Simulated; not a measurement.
# LiAgC2: a listed cell, distorted in several ways, part 2 of 2

Aim: see how energy, forces, stress and gap of LiAgC2 answer to moves of single atoms, further strains and shifts, swapped elements, other functionals. Nothing is relaxed unless a step says so.

DFT PBEsol, scalar-relativistic, plane waves, PAW. Earlier steps stand in the parts before.

## Step 5: A change within a subgroup

The change: strain xx, yy, zz, yz, xz, xy = +5.5, +0.9, +6.3, +3.5, +2.0, -4.0 %; atoms moved by 0.03 Å root mean square, at most 0.04 Å.

input.yaml reads:

```yaml
crystal:
  lattice:
    - [4.0539696257, -0.1536642266, 0.0771010257]
    - [-2.1600619367, 3.4340019865, 0.0771267771]
    - [0.1074868117, 0.1862140729, 5.6924094324]
  atoms:
    - { symbol: Li, position: [-0.0007454169, 0.0007454169, 0.5] }
    - { symbol: Ag, position: [0.6716901487, 0.3283098513, 0.0] }
    - { symbol: C, position: [0.670481095, 0.3414258168, 0.6124335461] }
    - { symbol: C, position: [0.6585741832, 0.329518905, 0.3875664539] }
basis:
  ecutwfc: 420
kpoints:
  mp_grid: { grid: [9, 9, 6] }
hamiltonian:
  xc: pbesol
scf:
  occupations: { method: gaussian, width: 0.02 }
output:
  forces: true
  stress: true
  eigenvalues: true
```

The run is started by

```sh
$ dft run input.yaml --threads 1 --pin off --max-ram 1331MiB --backend cpu --events-out ev --progress --plain --runs-dir out
```

The program printed, cut to the lines that bear on the results:

```text
Warning: 1 symmetry operations that the atoms keep within the bar at which the run's group was sought (crystal.symmetry.tolerance 1.0e-5, or twice it) were not taken beside the 1 unitary ones that the detection took (of a slab, those that keep its plane). If the more symmetric cell is [...]
Warning: RAYON_NUM_THREADS=1 ignored (pool sized by the plan → 1); use --threads N
[...]
Pseudopotentials: kind: paw
Pseudopotential: Li, paw, valence charge 3, recommended cutoff 420 eV (normal), Li.paw
Pseudopotential: Ag, paw, valence charge 19, recommended cutoff 420 eV (normal), Ag.paw
Pseudopotential: C, paw, valence charge 4, recommended cutoff 420 eV (normal), C.paw
Functional definition: PBEsol
[...]
Crystal: 4 atoms, lattice volume = 77.238 Å³
Basis set: ecut = 420 eV, 1513 PW (Γ), exchange–correlation on 60×60×80 points (8 copies of the dense FFT grid, shifted against one another)
Bands: 19, of which v1, the nominal top of the filled ones, is band 15 counted from 1 (14 counted from 0)
Symmetry: 1 space group operations
[...]
SCF iter   1: F=—  HF=-8216.284318 eV  |F-HF|=—  |Δ(HF+E_count)|=         —  Δρ=6.93e-3  dr2=4.10e-2  ethr=1.77e-3  ⟨swp⟩=5.0  Hψ=19388  notcnv=0
[...]
SCF iter   8: F=-8216.278463 eV  HF=-8216.278463 eV  |F-HF|=6.29e-9  |Δ(HF+E_count)|=   5.53e-8  Δρ=5.86e-6  dr2=4.50e-8  ethr=3.33e-10  ⟨swp⟩=3.1  Hψ=18414  notcnv=0
[...]
SCF converged after 8 iterations
Free energy (F): -8216.278463 eV
[...]
E sigma→0 (E₀):  -8216.278463 eV
Fermi energy:    3.349230 eV
[...]
--- Forces (eV/Å), atoms counted from 1 ---
  atom   1  Li    -0.13498518     0.07795785    -0.00007777
  atom   2  Ag    -0.14932639     0.08621587     0.00002702
  atom   3  C     -0.00073912    -0.32962470    -1.29149121
  atom   4  C      0.28505416     0.16544398     1.29132233
[...]
--- Stress (GPa, compression-positive) ---
       -2.497728       0.735599      -0.583314
        0.735598      -1.648220      -1.010584
       -0.583313      -1.010585     -23.044097
  P = ⅓ Tr σ = -9.0633 GPa (-90.633 kbar)
--- Band table (eV; the first three rows and the last of 244) ---
  k-point 0: bands = ["-87.5507", "-51.1369", "-51.0142", "-51.0120", "-41.1626", "-9.9289", "-1.9001", "-1.8548", "0.0397", "0.0560", "0.0999", "0.2148", "0.4421", "1.3330", "1.5007", "7.4584", "8.7790", "8.9597", "9.4758"]
[...]
```

Run time: 75 s. Hardware: 1 thread of an x86-64 CPU, shared host; peak memory 0.63 GiB.

Sizes of the forces (eV/Å): Li1 0.16, Ag2 0.17, C3 1.33, C4 1.33.

## Step 6: A single atom displaced

What differs from the listed cell: atom 3 (C) moved by 0.23 Å.

input.yaml reads:

```yaml
crystal:
  lattice:
    - [3.8416056646, 0.0, 0.0]
    - [-1.9208028323, 3.3269280968, 0.0]
    - [0.0, 0.0, 5.355596]
  atoms:
    - { symbol: Li, position: [0.0, 0.0, 0.5] }
    - { symbol: Ag, position: [0.66666667, 0.33333333, 0.0] }
    - { symbol: C, position: [0.66666667, 0.33333333, 0.6586351309] }
    - { symbol: C, position: [0.66666667, 0.33333333, 0.383377] }
basis:
  ecutwfc: 420
kpoints:
  mp_grid: { grid: [9, 9, 6] }
hamiltonian:
  xc: pbesol
scf:
  occupations: { method: gaussian, width: 0.02 }
output:
  forces: true
  stress: true
  eigenvalues: true
  populations: true
```

The run is started by

```sh
$ dft run input.yaml --threads 1 --pin off --max-ram 1331MiB --backend cpu --events-out ev --progress --plain --runs-dir out
```

The program printed, cut to the lines that bear on the results:

```text
Warning: RAYON_NUM_THREADS=1 ignored (pool sized by the plan → 1); use --threads N
[...]
Pseudopotentials: kind: paw
Pseudopotential: Li, paw, valence charge 3, recommended cutoff 420 eV (normal), Li.paw
Pseudopotential: Ag, paw, valence charge 19, recommended cutoff 420 eV (normal), Ag.paw
Pseudopotential: C, paw, valence charge 4, recommended cutoff 420 eV (normal), C.paw
Functional definition: PBEsol
[...]
Crystal: 4 atoms, lattice volume = 68.449 Å³
Basis set: ecut = 420 eV, 1313 PW (Γ), exchange–correlation on 54×54×72 points (8 copies of the dense FFT grid, shifted against one another)
Bands: 19, of which v1, the nominal top of the filled ones, is band 15 counted from 1 (14 counted from 0)
Symmetry: 6 space group operations
Space group: P3m1 (ITA 156), of the structure as read, at distance tolerance 4.1e-5 Å
k-points: 62 of 486 (time reversal used)
[...]
Free energy (F): -8215.168644 eV
[...]
E sigma→0 (E₀):  -8215.168644 eV
Fermi energy:    4.251165 eV
[...]
--- Forces (eV/Å), atoms counted from 1 ---
  atom   1  Li     0.00000000     0.00000000     0.05255453
  atom   2  Ag     0.00000000     0.00000000     3.59138938
  atom   3  C      0.00000000     0.00000000   -12.72388839
  atom   4  C      0.00000000     0.00000000     9.07999527
[...]
--- Stress (GPa, compression-positive) ---
       -0.547930       0.000000       0.000000
        0.000000      -0.547930       0.000000
        0.000000       0.000000     -21.055471
  P = ⅓ Tr σ = -7.3838 GPa (-73.838 kbar)
--- Band table (eV; the first three rows and the last of 62) ---
  k-point 0: bands = ["-87.3080", "-51.1109", "-50.6516", "-50.6516", "-39.7358", "-8.2130", "-2.5924", "-1.5656", "0.0158", "0.0158", "0.6605", "0.6605", "1.2253", "3.0096", "3.0096", "9.1081", "9.1081", "10.6653", "10.9916"]
[...]
--- Löwdin populations: 4 sites ---
  site symbol       q [e]
     0     Li      2.3186
     1     Ag     18.4132
     2      C      4.5490
     3      C      4.6260
  spilling = 0.003105 (of n_electrons = 30.000000)
```

It took 22 s on 1 thread of an x86-64 CPU, shared host; peak memory 0.4 GiB.

Site by site:

| atom | Löwdin electrons |
| --- | --- |
| Li1 | 2.32 |
| Ag2 | 18.41 |
| C3 | 4.55 |
| C4 | 4.63 |

## Step 7: Changing settings: hubbard.sites [{species: Ag, l: d, u_eff: 2.0}], hubbard.double_counting amf

Changes to input.yaml since step 6:

```diff
@@ -16,2 +16,3 @@
   xc: pbesol
+  hubbard: { sites: [{ species: Ag, l: d, u_eff: 2.0 }], double_counting: amf }
 scf:
@@ -20,4 +21,3 @@
   forces: true
+  eigenvalues: true
   stress: true
-  eigenvalues: true
-  populations: true
```

The run is started by

```sh
$ dft run input.yaml --threads 1 --pin off --max-ram 1331MiB --backend cpu --events-out ev --progress --plain --runs-dir out
```

The program printed, cut to the lines that bear on the results:

```text
Warning: RAYON_NUM_THREADS=1 ignored (pool sized by the plan → 1); use --threads N
Li: projections on atomic orbitals take those of the free atom 1s2 2s1, of charge +0.00 (hamiltonian.pseudopotentials.projection_atoms); the dataset's partial waves leave at most 8.9e-11 of an orbital's norm unspanned inside its sphere
Ag: projections on atomic orbitals take those of the free atom [Ar 3d10] 4s2 4p6 4d10 5s1, of charge +0.00 (hamiltonian.pseudopotentials.projection_atoms); the dataset's partial waves leave at most 1.2e-5 of an orbital's norm unspanned inside its sphere
C: projections on atomic orbitals take those of the free atom [He] 2s2 2p2, of charge +0.00 (hamiltonian.pseudopotentials.projection_atoms); the dataset's partial waves leave at most 3.7e-9 of an orbital's norm unspanned inside its sphere
[...]
Pseudopotentials: kind: paw
[...]
SCF converged after 10 iterations
Free energy (F): -8215.183490 eV
[...]
E sigma→0 (E₀):  -8215.183490 eV
Fermi energy:    4.249968 eV
[...]
DFT+U double counting: amf (around mean field; hamiltonian.hubbard.double_counting)
--- Forces (eV/Å), atoms counted from 1 ---
  atom   1  Li     0.00000000     0.00000000     0.05274916
  atom   2  Ag     0.00000000     0.00000000     3.58530803
  atom   3  C     -0.00000000     0.00000000   -12.70843933
  atom   4  C     -0.00000000     0.00000000     9.07038165
[...]
--- Stress (GPa, compression-positive) ---
       -0.553691       0.000000       0.000000
        0.000000      -0.553691      -0.000000
        0.000000       0.000000     -21.214763
  P = ⅓ Tr σ = -7.4407 GPa (-74.407 kbar)
--- Band table (eV; the first three rows and the last of 62) ---
  k-point 0: bands = ["-87.3284", "-51.1347", "-50.6687", "-50.6687", "-39.7350", "-8.2068", "-2.5508", "-1.5521", "0.0136", "0.0136", "0.5695", "0.5695", "1.2575", "3.0092", "3.0092", "9.1068", "9.1068", "10.6667", "10.9994"]
[...]
Occupation matrices written to <dir>
```

Wall time 26 s (1 thread of an x86-64 CPU, shared host); peak memory 0.46 GiB.

| run | ending | energy change | pressure (GPa) | gap (eV) | force (eV/Å) | cycles | time |
| --- | --- | --- | --- | --- | --- | --- | --- |
| step 6 | converged | 0 | -7.4 | 0.57 | 12.72 | 8 | 22 s |
| variant | converged | -3.7 meV/atom (U changed: no physical gain or loss) | -7.4 | 0.57 | 12.71 | 10 | 26 s |

Changing the Hubbard U moves the energy by -3.7 meV/atom. The U term adds an energy of its own, so the shift says nothing about which run is better. Cost: 10 SCF cycles against 8.

## Step 8: Forces of step 6

Sizes of the forces (eV/Å): Li1 0.05, Ag2 3.59, C3 12.72, C4 9.08.

## Step 9: Functional and cell changed: LDA

What differs from the listed cell: strain xx, yy, zz, yz, xz, xy = +5.0, +5.0, +5.0, +0.0, +0.0, +0.0 %.

input.yaml reads:

```yaml
crystal:
  lattice:
    - [4.0325334661, 0.0, 0.0]
    - [-2.0162667331, 3.4922764232, 0.0]
    - [0.0, 0.0, 5.6217691212]
  atoms:
    - { symbol: Li, position: [0.0, 0.0, 0.5] }
    - { symbol: Ag, position: [0.66666667, 0.33333333, 0.0] }
    - { symbol: C, position: [0.66666667, 0.33333333, 0.616623] }
    - { symbol: C, position: [0.66666667, 0.33333333, 0.383377] }
basis:
  ecutwfc: 420
kpoints:
  mp_grid: { grid: [9, 9, 6] }
hamiltonian:
  xc: lda
scf:
  occupations: { method: gaussian, width: 0.02 }
output:
  forces: true
  stress: true
  eigenvalues: true
```

The run is started by

```sh
$ dft run input.yaml --threads 1 --pin off --max-ram 1331MiB --backend cpu --events-out ev --progress --plain --runs-dir out
```

The program printed, cut to the lines that bear on the results:

```text
Warning: RAYON_NUM_THREADS=1 ignored (pool sized by the plan → 1); use --threads N
[...]
Pseudopotentials: kind: paw
Pseudopotential: Li, paw, valence charge 3, recommended cutoff 420 eV (normal), Li.paw
Pseudopotential: Ag, paw, valence charge 19, recommended cutoff 420 eV (normal), Ag.paw
Pseudopotential: C, paw, valence charge 4, recommended cutoff 420 eV (normal), C.paw
Functional definition: SPW92
[...]
Crystal: 4 atoms, lattice volume = 79.170 Å³
Basis set: ecut = 420 eV, 1531 PW (Γ)
Bands: 19, of which v1, the nominal top of the filled ones, is band 15 counted from 1 (14 counted from 0)
Symmetry: 12 space group operations
Space group: P-6m2 (ITA 187), of the structure as read, at distance tolerance 4.3e-5 Å
k-points: 48 of 486 (time reversal used)
[...]
SCF iter   1: F=—  HF=-8143.135056 eV  |F-HF|=—  |Δ(HF+E_count)|=         —  Δρ=9.05e-3  dr2=6.71e-2  ethr=1.77e-3  ⟨swp⟩=5.5  Hψ=3895  notcnv=0
[...]
SCF iter   7: F=-8143.113288 eV  HF=-8143.113288 eV  |F-HF|=6.92e-9  |Δ(HF+E_count)|=   2.69e-7  Δρ=5.48e-6  dr2=4.39e-8  ethr=3.33e-10  ⟨swp⟩=6.0  Hψ=3963  notcnv=0
[...]
SCF converged after 7 iterations
Free energy (F): -8143.113288 eV
[...]
E sigma→0 (E₀):  -8143.113288 eV
Fermi energy:    2.926105 eV
[...]
--- Forces (eV/Å), atoms counted from 1 ---
  atom   1  Li    -0.00000000     0.00000000     0.00000000
  atom   2  Ag     0.00000000     0.00000000     0.00000000
  atom   3  C      0.00000000     0.00000000    -3.30849253
  atom   4  C     -0.00000000     0.00000000     3.30849253
[...]
--- Stress (GPa, compression-positive) ---
       -3.659185      -0.000000       0.000000
       -0.000000      -3.659185       0.000000
        0.000000       0.000000     -28.173815
  P = ⅓ Tr σ = -11.8307 GPa (-118.307 kbar)
--- Band table (eV; the first three rows and the last of 48) ---
  k-point 0: bands = ["-87.9262", "-51.5814", "-51.4101", "-51.4101", "-41.2841", "-10.0396", "-2.4845", "-2.2994", "-0.4498", "-0.4498", "-0.2538", "-0.2538", "0.0896", "1.0414", "1.0414", "7.4661", "8.3000", "8.3000", "8.7609"]
[...]
```

Run time: 12 s. Hardware: 1 thread of an x86-64 CPU, shared host; peak memory 0.39 GiB.

## Step 10: All points side by side

This closing draws on all 2 parts.

```
step                                         case  energy (meV/atom)  pressure (GPa)  largest force (eV/Å)  gap on the mesh (eV)
   2               a distortion of lower symmetry               +0.0            -1.3                 16.59                  0.00
   4  one element swapped, cell strained: Ag → Mo                n/a            16.1                 13.88                  0.00
   5                   a change within a subgroup            -1028.1            -9.1                  1.33                  1.87
   6                      a single atom displaced             -750.6            -7.4                 12.72                  0.57
   9             functional and cell changed: LDA                n/a           -11.8                  3.31                  1.91
```

Energies are counted from step 2, with the smearing taken to zero. Other atoms or functionals have another zero of energy (n/a). A gap of 0.00 means none on the mesh at this level.

Among the distorted cells of the listed formula and level the largest force, 16.59 eV/Å, acts on C4 in step 2. Among the distorted cells of the listed formula and level the gap runs from none (metal) to 1.87 eV. 
